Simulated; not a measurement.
# Sr4GaSn3: one candidate structure

Aim: relax Sr4GaSn3 from this start, structure listed in a database for this formula (Pmm2, No. 25), and see where it ends.

Method: DFT PBEsol, scalar-relativistic, plane waves, PAW.

## (1) The starting structure

It takes space group Pmm2 (No. 25, orthorhombic). Conventional cell: a = 4.599 Å, b = 4.987 Å, c = 12.118 Å, α = 90.00°, β = 90.00°, γ = 90.00°. Around Sr (site symmetry mm2) lie 6 Sn at 3.47 to 3.62 Å and 1 Ga at 3.47 Å. Sr (site symmetry mm2) is surrounded by 5 Sn at 3.48 Å and 2 Ga at 3.55 Å. Around Sr (site symmetry mm2) lie 4 Ga at 3.47 Å and 3 Sn at 3.48 to 3.53 Å. Sr (site symmetry mm2) is surrounded by 7 Sn at 3.47 to 3.61 Å. Ga (site symmetry mm2) has 2 Sn at 2.90 Å and 7 Sr at 3.47 to 3.55 Å in its first shell of neighbours. Sn (site symmetry mm2) is surrounded by 2 Sn at 2.97 Å and 7 Sr at 3.47 to 3.62 Å. Sn (site symmetry mm2) has 2 Sn at 2.97 Å and 7 Sr at 3.47 to 3.61 Å in its first shell of neighbours. Around Sn (site symmetry mm2) lie 2 Ga at 2.90 Å and 7 Sr at 3.48 to 3.53 Å.

As a file:

```xyz
8
Lattice="4.5992 0.0000 0.0000 0.0000 4.9866 0.0000 0.0000 0.0000 12.1183" Properties=species:S:1:pos:R:3 pbc="T T T"
Sr    0.0000    0.0000    4.3696
Sr    0.0000    2.4933   10.4801
Sr    2.2996    2.4933    1.6368
Sr    2.2996    0.0000    7.7284
Ga    0.0000    0.0000    0.8946
Sn    0.0000    2.4933    6.9974
Sn    2.2996    2.4933    5.1150
Sn    2.2996    0.0000   11.2512
```

## (2) A first look at the start

input.yaml reads:

```yaml
crystal:
  lattice:
    - [4.599203, 0.0, 0.0]
    - [0.0, 4.986627, 0.0]
    - [0.0, 0.0, 12.118257]
  atoms:
    - { symbol: Sr, position: [0.0, 0.0, 0.360576] }
    - { symbol: Sr, position: [0.0, 0.5, 0.864819] }
    - { symbol: Sr, position: [0.5, 0.5, 0.135069] }
    - { symbol: Sr, position: [0.5, 0.0, 0.637745] }
    - { symbol: Ga, position: [0.0, 0.0, 0.073825] }
    - { symbol: Sn, position: [0.0, 0.5, 0.577429] }
    - { symbol: Sn, position: [0.5, 0.5, 0.422089] }
    - { symbol: Sn, position: [0.5, 0.0, 0.928448] }
basis:
  ecutwfc: 420
kpoints:
  mp_grid: { grid: [4, 4, 2] }
hamiltonian:
  xc: pbesol
scf:
  occupations: { method: gaussian, width: 0.1 }
  lower_state_search: "off"
output:
  forces: true
  stress: true
  eigenvalues: true
```

Run with:

```sh
> dft run input.yaml --threads 1 --pin off --max-ram 2560MiB --backend cpu --events-out ev --progress --plain --runs-dir out
```

The log of the run, cut to the lines that bear on the results:

```text
[...]
SCF converged after 9 iterations
Free energy (F): -35566.455197 eV
[...]
E sigma→0 (E₀):  -35566.444736 eV
Entropy (-TS):   -0.020922 eV (-2.615 meV/atom)
Fermi energy:    7.606527 eV
[...]
--- Forces (eV/Å), atoms counted from 1 ---
  atom   1  Sr     0.00000000     0.00000000    -0.02629009
  atom   2  Sr     0.00000000     0.00000000     0.10083716
  atom   3  Sr     0.00000000     0.00000000    -0.08405952
  atom   4  Sr     0.00000000     0.00000000    -0.01006721
  atom   5  Ga     0.00000000     0.00000000    -0.12396880
  atom   6  Sn     0.00000000     0.00000000    -0.17048812
  atom   7  Sn     0.00000000     0.00000000     0.14034382
  atom   8  Sn     0.00000000     0.00000000     0.17372663
[...]
--- Stress (GPa, compression-positive) ---
       -1.507296       0.000000       0.000000
        0.000000      -1.759458       0.000000
        0.000000       0.000000      -1.826952
  P = ⅓ Tr σ = -1.6979 GPa (-16.979 kbar)
--- Band table (eV; the first three rows and the last of 18) ---
[...]
```

It took 25 s on 1 thread of Arm Neoverse V1, shared host; peak memory 0.54 GiB.

From the probe: pressure -1.7 GPa, largest force 0.17 eV/Å, gap on this mesh none (metal). The gap decides the next run's mesh: 8×8×4 points.

(Part 1 of 2 ends here.)
